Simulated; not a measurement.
# CH8ClGeNSi: one molecule under many settings, part 2 of 2

Gaussian basis; the settings change from run to run. The steps go on from the part before.

**8. B2PLYP/aug-cc-pVTZ**

This run has charge -1, multiplicity 2.

in.yaml

```yaml
crystal:
  periodic: [false, false, false]
  atoms:
    - {symbol: C, position_ang: [-1.393875, -0.541891, 0.344061]}
    - {symbol: N, position_ang: [-0.084148, 0.078495, 0.180659]}
    - {symbol: Ge, position_ang: [1.362571, -1.029753, 0.496252]}
    - {symbol: Si, position_ang: [0.041647, 1.560292, -0.641971]}
    - {symbol: Cl, position_ang: [-0.172568, 1.392009, -2.696938]}
    - {symbol: H, position_ang: [-1.469736, -1.040911, 1.315812]}
    - {symbol: H, position_ang: [-1.608163, -1.282739, -0.435204]}
    - {symbol: H, position_ang: [-2.183308, 0.214491, 0.306344]}
    - {symbol: H, position_ang: [1.242488, -1.536348, 1.944400]}
    - {symbol: H, position_ang: [2.635346, -0.202380, 0.287548]}
    - {symbol: H, position_ang: [1.318772, -2.232226, -0.465533]}
    - {symbol: H, position_ang: [-1.055318, 2.458228, -0.211861]}
    - {symbol: H, position_ang: [1.386790, 2.128030, -0.408766]}
basis:
  gaussian: {orbitals: aug-cc-pVTZ}
total_charge: -1
magnetization: {spin_polarized: true, initial_magnetization: 1}
hamiltonian: {xc: {name: B2PLYP}}
output: {forces: true}
```

Command:

```console
$ dft run in.yaml --threads 4 --pin off --events-out ev --progress --plain --max-ram 11315MiB
```

What it wrote:

```text
Functional definition: B2PLYP
  name "B2PLYP"
  cite "Grimme, J. Chem. Phys. 124, 034108 (2006) doi:10.1063/1.2148954"
  cite "Becke, Phys. Rev. A 38, 3098 (1988) doi:10.1103/PhysRevA.38.3098"
  cite "Lee, Yang & Parr, Phys. Rev. B 37, 785 (1988) doi:10.1103/PhysRevB.37.785"
  parameter a = 0.53
  parameter c = 0.27
  exchange = (1 - a)*b88_x + a*exact_x
  correlation = (1 - c)*lyp_c + c*(mp2_os + mp2_ss)
2445 factors; integrals over basis functions are off by at most 1.1e-3 eV
mean field evaluation 1: about -79548.5857 eV, gradient 2.8e1 eV
mean field evaluation 2: about -79548.7204 eV, gradient 2.8e1 eV
mean field evaluation 4: about -79552.3684 eV, gradient 4.4e0 eV
mean field evaluation 8: about -79552.6087 eV, gradient 5.7e-1 eV
mean field evaluation 16: about -79552.6634 eV, gradient 4.4e-2 eV
mean field evaluation 32: about -79552.6638 eV, gradient 2.2e-4 eV
mean field evaluation 64: about -79552.6107 eV, gradient 7.7e-1 eV
mean field evaluation 96: about -79552.3641 eV, gradient 6.1e-1 eV
mean field evaluation 128: about -79552.4457 eV, gradient 4.1e-1 eV
a density is far from that of the atoms, so the factors are made again for it
2495 factors; integrals over basis functions are off by at most 1.1e-3 eV
mean field evaluation 160: about -79552.6637 eV, gradient 9.8e-3 eV
mean field evaluation 192: about -79552.6261 eV, gradient 7.7e-1 eV
mean field evaluation 224: about -79552.4185 eV, gradient 5.0e-1 eV
mean field evaluation 256: about -79552.0665 eV, gradient 2.1e0 eV
mean field -79552.66375992 eV, -2923.5064704450 hartree, gradient 8.3e-6 eV, S^2 0.750064; 12 other end points of the search recorded, 0 dependent functions left out
21 core orbitals not correlated: weight in the atoms' cores, before any rotation towards them, 1.000 or more for the frozen orbitals, at most 0.000 for the correlated occupied ones
reference -79552.66390010 eV, -2923.5064755964 hartree; 22, 21 occupied and 392, 393 virtual orbitals, 2495 factors
second order -31.32188534 eV of doubles, -0.00000000 eV of singles
the calculation of the forces begins
Total energy: -79561.12080914 eV, -2923.8172612714 hartree
Atom 0 at    -1.393875    -0.541891     0.344061 Å, force    -0.365479    -0.151416     0.083057 eV/Å
Atom 1 at    -0.084148     0.078495     0.180659 Å, force     0.124385     0.165191    -0.097234 eV/Å
Atom 2 at     1.362571    -1.029753     0.496252 Å, force     0.254447    -0.278700     0.203203 eV/Å
Atom 3 at     0.041647     1.560292    -0.641971 Å, force     0.093693     0.140015     0.620460 eV/Å
Atom 4 at    -0.172568     1.392009    -2.696938 Å, force    -0.062902     0.024847    -0.573789 eV/Å
Atom 5 at    -1.469736    -1.040911     1.315812 Å, force    -0.002498     0.025709    -0.084333 eV/Å
Atom 6 at    -1.608163    -1.282739    -0.435204 Å, force     0.013621     0.016878     0.055163 eV/Å
Atom 7 at    -2.183308     0.214491     0.306344 Å, force    -0.002902    -0.040444     0.019733 eV/Å
Atom 8 at     1.242488    -1.536348     1.944400 Å, force     0.004600     0.035050    -0.086644 eV/Å
Atom 9 at     2.635346    -0.202380     0.287548 Å, force    -0.014041    -0.009808    -0.004490 eV/Å
Atom 10 at     1.318772    -2.232226    -0.465533 Å, force    -0.006257     0.041797     0.004555 eV/Å
Atom 11 at    -1.055318     2.458228    -0.211861 Å, force     0.038898     0.010024    -0.071143 eV/Å
Atom 12 at     1.386790     2.128030    -0.408766 Å, force    -0.075563     0.020857    -0.068538 eV/Å
Dipole moment:    -0.258417     0.907602    -1.049765 e Å
```

It took 8 min on 4 threads of Arm Neoverse V2, shared host; peak memory 4 GiB.

Largest force 0.643 eV/Å, ⟨S²⟩ 0.750.

**9. LC-wPBE/def2-SVPD**

in.yaml: that of step 8 with these lines changed.

```diff
@@ -17,6 +17,4 @@
 basis:
-  gaussian: {orbitals: aug-cc-pVTZ}
-total_charge: -1
-magnetization: {spin_polarized: true, initial_magnetization: 1}
-hamiltonian: {xc: {name: B2PLYP}}
+  gaussian: {orbitals: def2-SVPD}
+hamiltonian: {xc: {name: LC-wPBE}}
 output: {forces: true}
```

Same command.

What it wrote:

```text
Functional definition: LC-wPBE
  name "LC-wPBE"
  cite "Vydrov & Scuseria, J. Chem. Phys. 125, 234109 (2006) doi:10.1063/1.2409292"
  cite "Heyd & Scuseria, J. Chem. Phys. 120, 7274 (2004) doi:10.1063/1.1668634"
  cite "Ernzerhof & Perdew, J. Chem. Phys. 109, 3313 (1998) doi:10.1063/1.476928"
  cite "Perdew, Burke & Ernzerhof, Phys. Rev. Lett. 77, 3865 (1996) doi:10.1103/PhysRevLett.77.3865"
  parent pbe
  parameter omega = 0.4/bohr
  exchange = pbe_x_sr(omega) + exact_x_lr(omega)
  correlation = pbe_c
1769 factors; their error is unknown
803 factors; integrals over basis functions are off by at most 3.7e-5 eV
mean field evaluation 1: about -79544.4539 eV, gradient 4.3e1 eV
mean field evaluation 2: about -79544.7267 eV, gradient 4.3e1 eV
mean field evaluation 4: about -79548.1193 eV, gradient 1.8e0 eV
mean field evaluation 8: about -79548.1304 eV, gradient 1.2e-1 eV
mean field evaluation 16: about -79548.0694 eV, gradient 1.1e-4 eV
mean field -79548.06936961 eV, -2923.3376297151 hartree, gradient 1.4e-5 eV, S^2 0.000000; 0 other end points of the search recorded, 0 dependent functions left out
the calculation of the forces begins
reference -79548.06936962 eV, -2923.3376297154 hartree; 42, 42 occupied and 151, 151 virtual orbitals, 1769 factors
Total energy: -79548.06936962 eV, -2923.3376297154 hartree
Atom 0 at    -1.393875    -0.541891     0.344061 Å, force     0.147563     0.092319     0.007281 eV/Å
Atom 1 at    -0.084148     0.078495     0.180659 Å, force     0.072498    -0.516711     0.133419 eV/Å
Atom 2 at     1.362571    -1.029753     0.496252 Å, force     0.025735    -0.031269     0.043055 eV/Å
Atom 3 at     0.041647     1.560292    -0.641971 Å, force     0.075543     0.367660     0.170690 eV/Å
Atom 4 at    -0.172568     1.392009    -2.696938 Å, force    -0.034025    -0.023046    -0.296876 eV/Å
Atom 5 at    -1.469736    -1.040911     1.315812 Å, force    -0.019469    -0.083063     0.156553 eV/Å
Atom 6 at    -1.608163    -1.282739    -0.435204 Å, force    -0.031888    -0.116092    -0.129388 eV/Å
Atom 7 at    -2.183308     0.214491     0.306344 Å, force    -0.137690     0.105509    -0.001669 eV/Å
Atom 8 at     1.242488    -1.536348     1.944400 Å, force     0.021060     0.059698    -0.162265 eV/Å
Atom 9 at     2.635346    -0.202380     0.287548 Å, force    -0.130356    -0.090045     0.023122 eV/Å
Atom 10 at     1.318772    -2.232226    -0.465533 Å, force    -0.000984     0.146225     0.104958 eV/Å
Atom 11 at    -1.055318     2.458228    -0.211861 Å, force    -0.038899     0.046055    -0.020527 eV/Å
Atom 12 at     1.386790     2.128030    -0.408766 Å, force     0.050912     0.042761    -0.028352 eV/Å
Dipole moment:    -0.008299    -0.225383     0.424288 e Å
```

It took 3.6 s on 4 threads of Arm Neoverse V2, shared host.

Largest force 0.539 eV/Å, dipole 2.31 D.

**10. PBEsol/pcseg-2**

This run has charge -1, multiplicity 2, restricted open-shell orbitals, coordinates scaled by 0.96.

in.yaml

```yaml
crystal:
  periodic: [false, false, false]
  atoms:
    - {symbol: C, position_ang: [-1.338120, -0.520215, 0.330298]}
    - {symbol: N, position_ang: [-0.080782, 0.075356, 0.173432]}
    - {symbol: Ge, position_ang: [1.308068, -0.988563, 0.476402]}
    - {symbol: Si, position_ang: [0.039981, 1.497880, -0.616292]}
    - {symbol: Cl, position_ang: [-0.165666, 1.336329, -2.589061]}
    - {symbol: H, position_ang: [-1.410946, -0.999275, 1.263179]}
    - {symbol: H, position_ang: [-1.543836, -1.231429, -0.417796]}
    - {symbol: H, position_ang: [-2.095975, 0.205911, 0.294090]}
    - {symbol: H, position_ang: [1.192789, -1.474894, 1.866624]}
    - {symbol: H, position_ang: [2.529933, -0.194285, 0.276046]}
    - {symbol: H, position_ang: [1.266021, -2.142937, -0.446911]}
    - {symbol: H, position_ang: [-1.013105, 2.359899, -0.203387]}
    - {symbol: H, position_ang: [1.331318, 2.042909, -0.392416]}
basis:
  gaussian: {orbitals: pcseg-2}
total_charge: -1
magnetization: {spin_polarized: false, initial_magnetization: 1}
hamiltonian: {xc: {name: PBEsol}}
```

The command is unchanged.

What it wrote:

```text
Functional definition: PBEsol
  name "PBEsol"
  cite "Perdew et al., Phys. Rev. Lett. 100, 136406 (2008) doi:10.1103/PhysRevLett.100.136406"
  cite "Perdew, Burke & Ernzerhof, Phys. Rev. Lett. 77, 3865 (1996) doi:10.1103/PhysRevLett.77.3865"
  parent pbesol
  exchange = pbesol_x
  correlation = pbesol_c
1628 factors; their error is unknown
mean field evaluation 1: about -79463.4471 eV, gradient 6.6e1 eV
mean field evaluation 2: about -79419.3241 eV, gradient 1.4e2 eV
mean field evaluation 4: about -79472.8307 eV, gradient 1.1e1 eV
mean field evaluation 8: about -79473.0536 eV, gradient 1.7e-1 eV
mean field evaluation 16: about -79472.9881 eV, gradient 1.2e-3 eV
mean field evaluation 32: about -79471.9667 eV, gradient 7.7e0 eV
mean field evaluation 64: about -79462.4716 eV, gradient 6.6e1 eV
mean field -79472.98813803 eV, -2920.5784453464 hartree, gradient 1.2e-5 eV, S^2 0.750000; 12 other end points of the search recorded, 0 dependent functions left out
reference -79472.98819103 eV, -2920.5784472941 hartree; 43, 42 occupied and 240, 241 virtual orbitals, 1628 factors
Total energy: -79472.98819103 eV, -2920.5784472941 hartree
```

Wall time 16 s (4 threads of Arm Neoverse V2, shared host); peak memory 0.67 GiB.

**11. The runs in one table**

| level | charge | multiplicity | geometry | functions | energy (eV) | time |
| --- | --- | --- | --- | --- | --- | --- |
| revPBE0/def2-TZVPD | 0 | 1 | relaxed | 289 | -79571.772 | 8 s |
| B3LYP/def2-SVPD | 0 | 1 | relaxed | 193 | -79565.680 | 3.1 s |
| wPBEh/cc-pVDZ | 0 | 3 | shaken | 131 | -79552.459 | 15 s |
| BHLYP/def2-TZVP | 0 | 1 | relaxed, point charge | 232 | -79577.664 | 19 s |
| wB97M-V/6-31G | 0 | 1 | relaxed | 89 | -79558.733 | 46 s |
| HF/def2-TZVP | -1 | 2 | relaxed | 232 | -79479.166 | 33 s |
| B2PLYP/aug-cc-pVTZ | -1 | 2 | relaxed | 435 | -79561.121 | 8 min |
| LC-wPBE/def2-SVPD | 0 | 1 | relaxed | 193 | -79548.069 | 3.6 s |
| PBEsol/pcseg-2 | -1 | 2 | scaled | 283 | -79472.988 | 16 s |

**12. Summary of results**

What follows sums up all 2 parts.

| quantity | value |
| --- | --- |
| runs | 9 |
| quickest | B3LYP/def2-SVPD, 3.1 s |
| slowest | B2PLYP/aug-cc-pVTZ, 8 min |
| spread of total energies, same state and geometry | 23.7 eV |
| dipole, same state and geometry | 2.14 to 3.03 D |

In words: B2PLYP/aug-cc-pVTZ took 154 times as long as B3LYP/def2-SVPD. The jobs differ in tasks and options as well as level. At the PBE0-D4/def2-TZVP geometry and in the same state, the sound runs without point charges leave forces up to 2.24 eV/Å (wB97M-V/6-31G). At that geometry and state the dipole changes by 41 % between the lowest and highest value.
